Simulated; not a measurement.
**GaSiP (triplet): wave-function methods side by side at distance Ga1–Si2 = 2.290 Å, cc-pVDZ**

How much of the correlation energy of GaSiP (triplet) does each wave-function method recover here?

The runs use an electronic-structure code, Gaussian basis; cc-pVDZ, core rule «outside noble gas», up to 24 orbitals frozen.

The runs, in order: UHF; CCSD(T) on ROHF; CCSD(T) on UHF; BCCD(T) on ROHF; CISD; CCSDT(Q) on ROHF; CCSDT(Q) on UHF; CASSCF and MRCISD+Q, 4 electrons in 4 orbitals; CASSCF and NEVPT2, 4 electrons in 4 orbitals; CASSCF and NEVPT2, 10 electrons in 11 orbitals.

34 further runs of the same task are left out: 3 for a known fault of the program, 2 for a mislabelled method, 21 that didn't finish, 8 set aside as unsound or not needed.

## (1) The system

The geometry derives from a PBE0/def2-TZVP stationary point (not a proven minimum). One bond is set to the value named and the two fragments are kept rigid. No spin-orbit coupling is included. The filled d shell of Ga may be among the frozen orbitals whatever the setting's name suggests; the logs give the count.

3 atoms, charge 0, spin multiplicity 3.

Atoms are counted from 1 here; the program's logs count them from 0.

Bond lengths: Ga1–Si2 2.290 Å, Si2–P3 2.106 Å. Angles: Ga1–Si2–P3 180.0°.

Coordinates:

```
atom    x (Å)    y (Å)     z (Å)
 Ga1  0.00000  0.00000   2.22877
 Si2  0.00000  0.00000  -0.06123
  P3  0.00000  0.00000  -2.16753
```

In the tables R marks a restricted open-shell determinant and U an unrestricted one; 'pair' is the active space of 4 electrons in 4 orbitals; 'valence' is the active space of 10 electrons in 11 orbitals; energies count from the table's Hartree-Fock row.

## (2) UHF

Contents of in.yaml:

```yaml
crystal:
  periodic: [false, false, false]
  atoms:
    - {symbol: Ga, position_ang: [0.000000, 0.000000, 2.228767]}
    - {symbol: Si, position_ang: [0.000000, 0.000000, -0.061233]}
    - {symbol: P, position_ang: [0.000000, 0.000000, -2.167533]}
basis:
  gaussian: {orbitals: cc-pVDZ}
magnetization: {spin_polarized: true, initial_magnetization: 2}
hamiltonian: {xc: hf}
output: {orbitals: {seedname: orbitals}}
```

Command:

```bash
$ dft run in.yaml --threads 1 --pin off --events-out ev --progress --plain --max-ram 2393MiB
```

Standard output, cut to the lines that bear on the results:

```text
Functional definition: HF
  name "HF"
  cite "Fock, Z. Phys. 61, 126 (1930) doi:10.1007/BF01340294"
  parent pbe
[...]
701 factors; integrals over basis functions are off by at most 7.7e-4 eV
[...]
mean field -69465.41674011 eV, -2552.8069798484 hartree, gradient 1.6e-6 eV, S^2 2.564448; 10 other end points of the search recorded, 0 dependent functions left out
reference -69465.41674011 eV, -2552.8069798484 hartree; 31, 29 occupied and 32, 34 virtual orbitals, 701 factors
Total energy: -69465.41674011 eV, -2552.8069798484 hartree
```

Run time: 16 s. Hardware: 1 thread of Arm Neoverse V1, shared host.

From the report: ⟨S²⟩ of the determinant 2.564 (pure triplet: 2.00). The determinant is far from a pure spin state, so its energy mixes those of several spin states (harmless only where they are near-degenerate, as at dissociation).

## (3) CCSD(T) on ROHF

in.yaml, as its differences from that of step 2:

```diff
@@ -8,4 +8,3 @@
   gaussian: {orbitals: cc-pVDZ}
-magnetization: {spin_polarized: true, initial_magnetization: 2}
-hamiltonian: {xc: hf}
-output: {orbitals: {seedname: orbitals}}
+magnetization: {spin_polarized: false, initial_magnetization: 2}
+correlation: {method: ccsd_t, electrons: outside_noble_gas}
```

The command is unchanged.

Standard output, cut to the lines that bear on the results:

```text
Functional definition: HF
  name "HF"
  cite "Fock, Z. Phys. 61, 126 (1930) doi:10.1007/BF01340294"
  parent pbe
[...]
701 factors; integrals over basis functions are off by at most 7.7e-4 eV
[...]
mean field -69465.00829267 eV, -2552.7919696819 hartree, gradient 2.7e-6 eV, S^2 2.000000; 16 other end points of the search recorded, 0 dependent functions left out
[...]
determinant -69465.00829267 eV, -2552.7919696819 hartree, with singles and doubles -69471.97007361 eV, -2553.0478104127 hartree
determinant -69464.54293679 eV, -2552.7748681687 hartree, with singles and doubles -69471.50961267 eV, -2553.0308887851 hartree
determinant -69464.28341014 eV, -2552.7653307402 hartree, with singles and doubles -69471.71686714 eV, -2553.0385052464 hartree
determinant -69462.53786457 eV, -2552.7011831239 hartree, with singles and doubles -69469.47311071 eV, -2552.9560487186 hartree
[...]
determinant -69464.28341014 eV, -2552.7653307402 hartree, with singles and doubles -69471.72850968 eV, -2553.0389331018 hartree
[...]
determinant -69464.94006132 eV, -2552.7894622258 hartree, with singles and doubles -69471.96623435 eV, -2553.0476693223 hartree
determinant -69464.94006132 eV, -2552.7894622258 hartree, with singles and doubles -69471.97344409 eV, -2553.0479342754 hartree
unrestricted determinant -69465.41674011 eV, -2552.8069798484 hartree, S^2 2.5644
24 core orbitals not correlated: weight in the atoms' cores, before any rotation towards them, 0.999 or more for the frozen orbitals, at most 0.001 for the correlated occupied ones
reference -69465.00829267 eV, -2552.7919696819 hartree; 7, 5 occupied and 32, 34 virtual orbitals, 701 factors
second order -5.77523504 eV of doubles, -0.10587544 eV of singles
cycle   1  -6.96874064 eV  change    4.7e-6 eV  update   4.9e-6
perturbative correction -0.39999605 eV, -0.0146995835 hartree
Total energy: -69472.37702935 eV, -2553.0627657603 hartree
```

It took 53 s on 1 thread of Arm Neoverse V1, shared host.

From the report: correlation -7.3687 eV; T1 0.031; largest double amplitude 0.12.

## (4) CCSD(T) on UHF

in.yaml, as its differences from that of step 3:

```diff
@@ -8,3 +8,3 @@
   gaussian: {orbitals: cc-pVDZ}
-magnetization: {spin_polarized: false, initial_magnetization: 2}
+magnetization: {spin_polarized: true, initial_magnetization: 2}
 correlation: {method: ccsd_t, electrons: outside_noble_gas}
```

Launched as before.

Standard output, cut to the lines that bear on the results:

```text
Functional definition: HF
  name "HF"
  cite "Fock, Z. Phys. 61, 126 (1930) doi:10.1007/BF01340294"
  parent pbe
[...]
701 factors; integrals over basis functions are off by at most 7.7e-4 eV
[...]
mean field -69465.41674011 eV, -2552.8069798484 hartree, gradient 3.2e-6 eV, S^2 2.564448; 24 other end points of the search recorded, 0 dependent functions left out
determinant -69465.41674011 eV, -2552.8069798484 hartree, with singles and doubles -69471.93098592 eV, -2553.0463739663 hartree
determinant -69465.37733750 eV, -2552.8055318293 hartree, with singles and doubles -69471.88889924 eV, -2553.0448273096 hartree
determinant -69465.11303085 eV, -2552.7958187389 hartree, with singles and doubles -69471.67695588 eV, -2553.0370385347 hartree
determinant -69464.91946962 eV, -2552.7887054952 hartree, with singles and doubles -69471.63831858 eV, -2553.0356186401 hartree
[...]
determinant -69464.77585004 eV, -2552.7834275727 hartree, with singles and doubles -69471.53057894 eV, -2553.0316592815 hartree
determinant -69464.60188700 eV, -2552.7770345491 hartree, with singles and doubles -69471.76630381 eV, -2553.0403220105 hartree
determinant -69465.19274942 eV, -2552.7987483425 hartree, with singles and doubles -69471.97336544 eV, -2553.0479313851 hartree
determinant -69465.19274942 eV, -2552.7987483425 hartree, with singles and doubles -69471.97953573 eV, -2553.0481581389 hartree
24 core orbitals not correlated: weight in the atoms' cores, before any rotation towards them, 0.999 or more for the frozen orbitals, at most 0.001 for the correlated occupied ones
reference -69465.41674011 eV, -2552.8069798484 hartree; 7, 5 occupied and 32, 34 virtual orbitals, 701 factors
second order -5.12528360 eV of doubles, -0.00000000 eV of singles
cycle   1  -6.54455907 eV  change    1.2e-6 eV  update   2.3e-6
perturbative correction -0.36798946 eV, -0.0135233633 hartree
Total energy: -69472.32928864 eV, -2553.0610113215 hartree
```

Run time: 93 s. Hardware: 1 thread of Arm Neoverse V1, shared host.

From the report: ⟨S²⟩ of the determinant 2.564 (pure triplet: 2.00); correlation -6.9125 eV; T1 0.069; largest double amplitude 0.11. The determinant is far from a pure spin state, so its energy mixes those of several spin states (harmless only where they are near-degenerate, as at dissociation).

## (5) BCCD(T) on ROHF

in.yaml, as its differences from that of step 4:

```diff
@@ -8,3 +8,3 @@
   gaussian: {orbitals: cc-pVDZ}
-magnetization: {spin_polarized: true, initial_magnetization: 2}
-correlation: {method: ccsd_t, electrons: outside_noble_gas}
+magnetization: {spin_polarized: false, initial_magnetization: 2}
+correlation: {method: bccd_t, electrons: outside_noble_gas}
```

The command is unchanged.

Standard output, cut to the lines that bear on the results:

```text
Functional definition: HF
  name "HF"
  cite "Fock, Z. Phys. 61, 126 (1930) doi:10.1007/BF01340294"
  parent pbe
[...]
701 factors; integrals over basis functions are off by at most 7.7e-4 eV
[...]
mean field -69465.00829267 eV, -2552.7919696819 hartree, gradient 2.7e-6 eV, S^2 2.000000; 16 other end points of the search recorded, 0 dependent functions left out
[...]
determinant -69465.00829267 eV, -2552.7919696819 hartree, with singles and doubles -69471.97007361 eV, -2553.0478104127 hartree
determinant -69464.54293679 eV, -2552.7748681687 hartree, with singles and doubles -69471.50961267 eV, -2553.0308887851 hartree
determinant -69464.28341014 eV, -2552.7653307402 hartree, with singles and doubles -69471.71686714 eV, -2553.0385052464 hartree
determinant -69462.53786457 eV, -2552.7011831239 hartree, with singles and doubles -69469.47311071 eV, -2552.9560487186 hartree
[...]
determinant -69464.28341014 eV, -2552.7653307402 hartree, with singles and doubles -69471.72850968 eV, -2553.0389331018 hartree
[...]
determinant -69464.94006132 eV, -2552.7894622258 hartree, with singles and doubles -69471.96623435 eV, -2553.0476693223 hartree
determinant -69464.94006132 eV, -2552.7894622258 hartree, with singles and doubles -69471.97344409 eV, -2553.0479342754 hartree
unrestricted determinant -69465.41674011 eV, -2552.8069798484 hartree, S^2 2.5644
24 core orbitals not correlated: weight in the atoms' cores, before any rotation towards them, 0.999 or more for the frozen orbitals, at most 0.001 for the correlated occupied ones
reference -69465.00829267 eV, -2552.7919696819 hartree; 7, 5 occupied and 32, 34 virtual orbitals, 701 factors
second order -5.77523504 eV of doubles, -0.10587544 eV of singles
cycle   1  -6.95284843 eV  change    1.6e-2 eV  update   2.1e-2
[...]
cycle  14  -6.95206841 eV  change   -5.9e-6 eV  update   1.1e-5
perturbative correction -0.41210451 eV, -0.0151445613 hartree
Total energy: -69472.37246559 eV, -2553.0625980451 hartree
```

Run time: 58 s. Hardware: 1 thread of Arm Neoverse V1, shared host.

From the report: correlation -7.3642 eV; largest double amplitude 0.12.

## (6) CISD

in.yaml, as its differences from that of step 5:

```diff
@@ -9,2 +9,2 @@
 magnetization: {spin_polarized: false, initial_magnetization: 2}
-correlation: {method: bccd_t, electrons: outside_noble_gas}
+correlation: {active_space: {ras: {orbitals: [5, 2, 32], electrons: 12, max_holes: 2, max_particles: 2}, fixed_orbitals: true}}
```

Launched as before.

Standard output, cut to the lines that bear on the results:

```text
Functional definition: HF
  name "HF"
  cite "Fock, Z. Phys. 61, 126 (1930) doi:10.1007/BF01340294"
  parent pbe
[...]
701 factors; integrals over basis functions are off by at most 7.7e-4 eV
[...]
mean field -69465.00829267 eV, -2552.7919696819 hartree, gradient 2.7e-6 eV, S^2 2.000000; 13 other end points of the search recorded, 0 dependent functions left out
reference -69465.00829267 eV, -2552.7919696819 hartree; 31, 29 occupied and 32, 34 virtual orbitals, 701 factors
state -69471.14380280 eV, -2553.0174455204 hartree
Total energy: -69471.14380280 eV, -2553.0174455204 hartree
```

It took 15 s on 1 thread of Arm Neoverse V1, shared host.

From the report: 63,017 determinants.

## (7) CCSDT(Q) on ROHF

in.yaml, as its differences from that of step 6:

```diff
@@ -9,2 +9,2 @@
 magnetization: {spin_polarized: false, initial_magnetization: 2}
-correlation: {active_space: {ras: {orbitals: [5, 2, 32], electrons: 12, max_holes: 2, max_particles: 2}, fixed_orbitals: true}}
+correlation: {method: ccsdt_q, electrons: outside_noble_gas}
```

Launched as before.

Standard output, cut to the lines that bear on the results:

```text
Functional definition: HF
  name "HF"
  cite "Fock, Z. Phys. 61, 126 (1930) doi:10.1007/BF01340294"
  parent pbe
[...]
1195 factors; integrals over basis functions are off by at most 1.5e-7 eV
[...]
mean field -69465.00835973 eV, -2552.7919721465 hartree, gradient 3.0e-6 eV, S^2 2.000000; 16 other end points of the search recorded, 0 dependent functions left out
[...]
determinant -69465.00835973 eV, -2552.7919721465 hartree, with singles and doubles -69471.97015044 eV, -2553.0478132359 hartree
determinant -69464.54300928 eV, -2552.7748708328 hartree, with singles and doubles -69471.50969267 eV, -2553.0308917252 hartree
determinant -69464.28348188 eV, -2552.7653333765 hartree, with singles and doubles -69471.71693603 eV, -2553.0385077779 hartree
determinant -69462.53793455 eV, -2552.7011856954 hartree, with singles and doubles -69469.47319566 eV, -2552.9560518404 hartree
[...]
determinant -69464.94012632 eV, -2552.7894646146 hartree, with singles and doubles -69471.96631171 eV, -2553.0476721654 hartree
determinant -69464.94012632 eV, -2552.7894646146 hartree, with singles and doubles -69471.97352504 eV, -2553.0479372502 hartree
unrestricted determinant -69465.41681107 eV, -2552.8069824563 hartree, S^2 2.5645
24 core orbitals not correlated: weight in the atoms' cores, before any rotation towards them, 0.999 or more for the frozen orbitals, at most 0.001 for the correlated occupied ones
reference -69465.00835973 eV, -2552.7919721465 hartree; 7, 5 occupied and 32, 34 virtual orbitals, 1195 factors
second order -5.77525819 eV of doubles, -0.10587560 eV of singles
cycle   1  -6.53668310 eV  change   -6.5e-1 eV  update   1.3e-1
[...]
cycle  35  -7.55214514 eV  change    1.2e-7 eV  update   6.2e-7
perturbative correction -0.12594416 eV, -0.0046283627 hartree
WARN: these amplitudes may be one of several solutions (largest doubles amplitude 0.59, level shift 0.00 eV)
Total energy: -69472.68644904 eV, -2553.0741367240 hartree
```

It took 2.2 min on 1 thread of Arm Neoverse V1, shared host; peak memory 0.63 GiB.

From the report: correlation -7.6781 eV; T1 0.034; largest double amplitude 0.59. The report flags that the cluster equations may have other roots.

[end of part 1 of 2]
